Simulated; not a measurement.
# Te2Mo: a line through a two-coordinate scan, part 2 of 2

Aim: follow the energy of Te2Mo (P6_3/mmc, No. 194; 6 atoms in the cell) along one coordinate, shift of Mo5 along [1 0 0], with the other held at shift of Mo5 along [0 0 1] = −0.672 Å.

DFT LDA+D3(BJ), scalar-relativistic, plane waves, PAW. Earlier steps stand in the parts before.

### Step 6. A further run, with the input changed

input.yaml

```yaml
crystal:
  lattice:
    - [3.4151434693, 0.0, 0.0]
    - [-1.7075717346, 2.957601002, 0.0]
    - [0.0, 0.0, 13.2132497201]
  atoms:
    - { symbol: Te, position: [0.3333333333, 0.6666666667, 0.1134893653] }
    - { symbol: Te, position: [0.6666666667, 0.3333333333, 0.6134893653] }
    - { symbol: Te, position: [0.6666666667, 0.3333333333, 0.8865106347] }
    - { symbol: Te, position: [0.3333333333, 0.6666666667, 0.3865106347] }
    - { symbol: Mo, position: [0.1365626834, 0.6666666667, 0.6991419587] }
    - { symbol: Mo, position: [0.6666666667, 0.3333333333, 0.25] }
kpoints:
  mp_grid: { grid: [12, 12, 4] }
hamiltonian:
  xc: lda
  pseudopotentials: { kind: paw, paw: { folder: soft_1 } }
  dispersion: d3bj
scf:
  occupations: { method: gaussian, width: 0.03 }
  convergence: { dr2_threshold: 0.0001 }
output:
  forces: true
  eigenvalues: true
  stress: true
```

On the command line:

```console
$ dft run input.yaml --threads 2 --pin off --max-ram 4096MiB --backend cpu --events-out ev --progress --plain --runs-dir out
```

The program printed (excerpt; [...] marks lines left out):

```text
Warning: <dir> the record states the generating functional pbe (its physics header spells it `PBE`), which answers neither for hamiltonian.xc's functional nor for the lda family's — results may be inconsistent (PPs are generated against a specific XC)
[...]
Warning: the engine holds no damping parameters fitted to this dispersion correction and functional, so the run takes those fitted to pbe (hamiltonian.dispersion, under Limitations)
Warning: scf.convergence.dr2_threshold = 1e-4 eV is looser than this run's default, which is 1e-7 eV or tighter. The error in the forces grows as the threshold's square root, so leave the key out unless less accurate forces are enough
Warning: output.stress: scf.convergence.dr2_threshold = 1e-4 eV is looser than the 6e-10 eV advised for a printed stress (1e-10 eV for each atom of the cell: 6). What an SCF threshold leaves in a stress goes as its square root, and in the free energy as the threshold itself, and one [...]
Warning: RAYON_NUM_THREADS=2 ignored (pool sized by the plan → 2); use --threads N
[...]
Pseudopotentials: kind: paw
Pseudopotential: Te, paw, valence charge 16, recommended cutoff 420 eV (normal), <dir>
Pseudopotential: Mo, paw, valence charge 14, recommended cutoff 420 eV (normal), <dir>
Functional definition: SPW92
[...]
Crystal: 6 atoms, lattice volume = 133.462 Å³
Basis set: ecut = 420 eV, 2613 PW (Γ)
Bands: 56, of which v1, the nominal top of the filled ones, is band 46 counted from 1 (45 counted from 0)
Symmetry: 1 space group operations
Space group: P1 (ITA 1), of the structure as read, at distance tolerance 5.1e-5 Å
k-points: 292 of 576 (time reversal used)
[...]
SCF iter   1: F=—  HF=-36989.704353 eV  |F-HF|=—  |Δ(HF+E_count)|=         —  Δρ=5.71e-2  dr2=1.22e1  ethr=3.10e-3  ⟨swp⟩=7.4  Hψ=76495  notcnv=0  defer=2
[...]
SCF iter   9: F=-36987.867314 eV  HF=-36987.867337 eV  |F-HF|=2.24e-5  |Δ(HF+E_count)|=   2.52e-5  Δρ=5.91e-5  dr2=2.57e-5  ethr=1.09e-7  ⟨swp⟩=12.0  Hψ=84023  notcnv=0
[...]
SCF converged after 9 iterations
Free energy (F): -36987.867314 eV
[...]
E sigma→0 (E₀):  -36987.866471 eV
Entropy (-TS):   -0.001686 eV (-0.281 meV/atom)
Fermi energy:    14.624872 eV
[...]
--- Forces (eV/Å), atoms counted from 1 ---
  atom   1  Te    -0.03581097    -0.00984415    -0.04208318
  atom   2  Te   -22.95739792   -19.45125497   -27.49337880
  atom   3  Te    -0.02923396     0.04604069    -1.18472293
  atom   4  Te     0.07627794    -0.04384128    -0.13530754
  atom   5  Mo    22.95621954    19.49458988    28.79139682
  atom   6  Mo    -0.01067832    -0.03630459     0.06298388
[...]
--- Stress (GPa, compression-positive) ---
       26.616182      31.202240      30.529212
       31.202241      31.809842      26.922190
       30.529198      26.922165      34.915546
  P = ⅓ Tr σ = 31.1139 GPa (311.139 kbar)
--- Band table (eV; the first three rows and the last of 292) ---
[...]
```

It took 54 s on 2 threads of Intel Xeon 6975P-C (Granite Rapids), shared host; peak memory 1.5 GiB.

### Step 7. Can this result be trusted?

The program finished normally, with warnings (dispersion damping borrowed, force scf threshold loose, pseudo functional mismatch). Its log warns: «<dir> the record states the generating functional pbe (its physics header spells it `PBE`) ...»

Look at the input: scf.convergence.dr2_threshold is 0.0001. With so loose a criterion, "converged" says little: forces and stress carry the leftover error to first order.

The way back: delete scf.convergence.dr2_threshold (the default then holds).

| run | ending | energy change | pressure (GPa) | gap (eV) | force (eV/Å) | cycles | time |
| --- | --- | --- | --- | --- | --- | --- | --- |
| step 5 | converged | 0 | 31.1 | 0.00 | 41.67 | 12 | 68 s |
| altered | converged | 0.0 meV/atom | 31.1 | 0.00 | 41.66 | 9 | 54 s |

Same state: the changed convergence setting leaves the energy within 0.5 meV/atom.

### Step 8. The run at (−0.448 Å, −0.672 Å)

input.yaml

```yaml
crystal:
  lattice:
    - [3.4151434693, 0.0, 0.0]
    - [-1.7075717346, 2.957601002, 0.0]
    - [0.0, 0.0, 13.2132497201]
  atoms:
    - { symbol: Te, position: [0.3333333333, 0.6666666667, 0.1134893653] }
    - { symbol: Te, position: [0.6666666667, 0.3333333333, 0.6134893653] }
    - { symbol: Te, position: [0.6666666667, 0.3333333333, 0.8865106347] }
    - { symbol: Te, position: [0.3333333333, 0.6666666667, 0.3865106347] }
    - { symbol: Mo, position: [0.2021529001, 0.6666666667, 0.6991419587] }
    - { symbol: Mo, position: [0.6666666667, 0.3333333333, 0.25] }
basis:
  ecutwfc: 420
kpoints:
  mp_grid: { grid: [12, 12, 4] }
hamiltonian:
  xc: lda
  pseudopotentials: { kind: paw, paw: { folder: soft_1 } }
  dispersion: d3bj
scf:
  occupations: { method: gaussian, width: 0.03 }
output:
  forces: true
  stress: true
  eigenvalues: true
```

On the command line:

```console
$ dft run input.yaml --threads 2 --pin off --max-ram 4096MiB --backend cpu --events-out ev --progress --plain --runs-dir out
```

The program printed (excerpt; [...] marks lines left out):

```text
[...]
SCF converged after 12 iterations
Free energy (F): -36992.118708 eV
[...]
E sigma→0 (E₀):  -36992.117987 eV
Entropy (-TS):   -0.001443 eV (-0.240 meV/atom)
Fermi energy:    14.672324 eV
[...]
--- Forces (eV/Å), atoms counted from 1 ---
  atom   1  Te    -0.02464048    -0.00900598    -0.04512953
  atom   2  Te   -14.80794932    -8.42882659   -17.17718110
  atom   3  Te    -0.15718221     0.06465279    -1.51324157
  atom   4  Te     0.05402696    -0.02817348    -0.18153741
  atom   5  Mo    14.94913732     8.42495057    18.88464576
  atom   6  Mo    -0.01340698    -0.02360607     0.03241360
[...]
--- Stress (GPa, compression-positive) ---
       22.293162      21.034918      19.210808
       21.034919      22.897818      11.857967
       19.210808      11.857967      20.069317
  P = ⅓ Tr σ = 21.7534 GPa (217.534 kbar)
--- Band table (eV; the first three rows and the last of 292) ---
[...]
```

Run time: 51 s. Hardware: 2 threads of Intel Xeon 6975P-C (Granite Rapids), shared host; peak memory 1.5 GiB.

Energy on the map's scale: 8.0 eV.

### Step 9. Grid point (−0.224 Å, −0.672 Å)

Changes to input.yaml since step 8:

```diff
@@ -10,3 +10,3 @@
     - { symbol: Te, position: [0.3333333333, 0.6666666667, 0.3865106347] }
-    - { symbol: Mo, position: [0.2021529001, 0.6666666667, 0.6991419587] }
+    - { symbol: Mo, position: [0.2677431167, 0.6666666667, 0.6991419587] }
     - { symbol: Mo, position: [0.6666666667, 0.3333333333, 0.25] }
```

On the command line:

```console
$ dft run input.yaml --threads 2 --pin off --max-ram 4096MiB --backend cpu --events-out ev --progress --plain --runs-dir out
```

The program printed (excerpt; [...] marks lines left out):

```text
[...]
SCF converged after 11 iterations
Free energy (F): -36994.604764 eV
[...]
E sigma→0 (E₀):  -36994.604160 eV
Entropy (-TS):   -0.001209 eV (-0.201 meV/atom)
Fermi energy:    14.709179 eV
[...]
--- Forces (eV/Å), atoms counted from 1 ---
  atom   1  Te    -0.00926916    -0.00355129    -0.04002859
  atom   2  Te    -7.15519948    -2.04348983   -11.86423271
  atom   3  Te    -0.19794490     0.03297994    -1.85772265
  atom   4  Te     0.02410540    -0.00964825    -0.18318094
  atom   5  Mo     7.35655547     2.03045935    13.96891229
  atom   6  Mo    -0.01824282    -0.00674142    -0.02381480
[...]
--- Stress (GPa, compression-positive) ---
       17.952835      10.317659       8.935206
       10.317659      17.936855       2.935163
        8.935207       2.935163      11.880916
  P = ⅓ Tr σ = 15.9235 GPa (159.235 kbar)
--- Band table (eV; the first three rows and the last of 292) ---
[...]
```

Wall time 49 s (2 threads of Intel Xeon 6975P-C (Granite Rapids), shared host); peak memory 1.5 GiB.

On the map this point reads 5.5 eV.

### Step 10. Point (0.000 Å, −0.672 Å)

Changes to input.yaml since step 9:

```diff
@@ -10,3 +10,3 @@
     - { symbol: Te, position: [0.3333333333, 0.6666666667, 0.3865106347] }
-    - { symbol: Mo, position: [0.2677431167, 0.6666666667, 0.6991419587] }
+    - { symbol: Mo, position: [0.3333333333, 0.6666666667, 0.6991419587] }
     - { symbol: Mo, position: [0.6666666667, 0.3333333333, 0.25] }
```

On the command line:

```console
$ dft run input.yaml --threads 2 --pin off --max-ram 4096MiB --backend cpu --events-out ev --progress --plain --runs-dir out
```

The program printed (excerpt; [...] marks lines left out):

```text
[...]
SCF converged after 12 iterations
Free energy (F): -36995.427004 eV
[...]
E sigma→0 (E₀):  -36995.426367 eV
Entropy (-TS):   -0.001274 eV (-0.212 meV/atom)
Fermi energy:    14.743276 eV
[...]
--- Forces (eV/Å), atoms counted from 1 ---
  atom   1  Te    -0.00000000     0.00000000    -0.03398630
  atom   2  Te    -0.00000000    -0.00000000   -10.23723436
  atom   3  Te    -0.00000000    -0.00000000    -2.01408554
  atom   4  Te    -0.00000000     0.00000000    -0.18265543
  atom   5  Mo    -0.00000000    -0.00000000    12.51145783
  atom   6  Mo    -0.00000000    -0.00000000    -0.04343101
[...]
--- Stress (GPa, compression-positive) ---
       16.393206      -0.000000      -0.000000
        0.000000      16.393206      -0.000000
        0.000000      -0.000000       9.273496
  P = ⅓ Tr σ = 14.0200 GPa (140.200 kbar)
--- Band table (eV; the first three rows and the last of 69) ---
[...]
```

Run time: 12 s. Hardware: 2 threads of Intel Xeon 6975P-C (Granite Rapids), shared host; peak memory 0.64 GiB.

That is 4.7 eV from the zero.

### Step 11. Results

The summary covers parts 1 to 2.

```
shift of Mo5 along [1 0 0] (Å)  step  energy (eV)  slope (eV per Å)  pressure (GPa)  largest force on an atom (eV/Å)
                        −1.120     3         25.2               −32            56.0                               89
                        −0.896     4         18.2               −29            43.1                               64
                        −0.672     5         12.2               −23            31.1                               42
                        −0.448     8          8.0               −15            21.8                               26
                        −0.224     9          5.5                −7            15.9                               16
                         0.000    10          4.7                 0            14.0                               13
                         0.224     –          5.5                 7            15.9                               16
                         0.448     –          8.0                15            21.8                               26
                         0.672     –         12.2                23            31.1                               42
                         0.896     –         18.2                29            43.1                               64
                         1.120     –         25.2                32            56.0                               89
```

Energies count from the relaxed crystal. Rows without a step come from runs not printed here or follow by symmetry. Slopes come from the forces (and the stress, where the cell changes), not from differences of energies.

| run | outcome |
| --- | --- |
| step 6, run with dr2_threshold 0.0001, ecutwfc left out (against step 5) | converged, 9 SCF cycles |

The lowest point computed on the line is at 0.000 Å, 4.7 eV from the zero. A fit to energies and slopes at the lowest point and its two neighbours puts the minimum at 0.0000 Å, with a curvature of about 33 eV per Å². The highest point computed, at −1.120 Å, lies 20.5 eV above the lowest. This is one cut through a surface in two coordinates; the map's lowest point lies off it. A rigid map gives upper bounds: relaxing the other coordinates can only lower a point. The host is rigid and the atom is kept to this plane, so wells and barriers of the map are not those of diffusion. The gap on the mesh closes on part of the grid. The runs treat Te without spin-orbit coupling. Where forces pass 15 eV/Å atoms stand far too close, the PAW spheres overlap strongly and those numbers are rough.

The gaps are Kohn-Sham values of a semilocal functional, not quasiparticle or optical gaps. Such gaps usually fall short of the measured ones; spin-orbit coupling, left out here, narrows gaps with Te, so the two errors partly cancel.
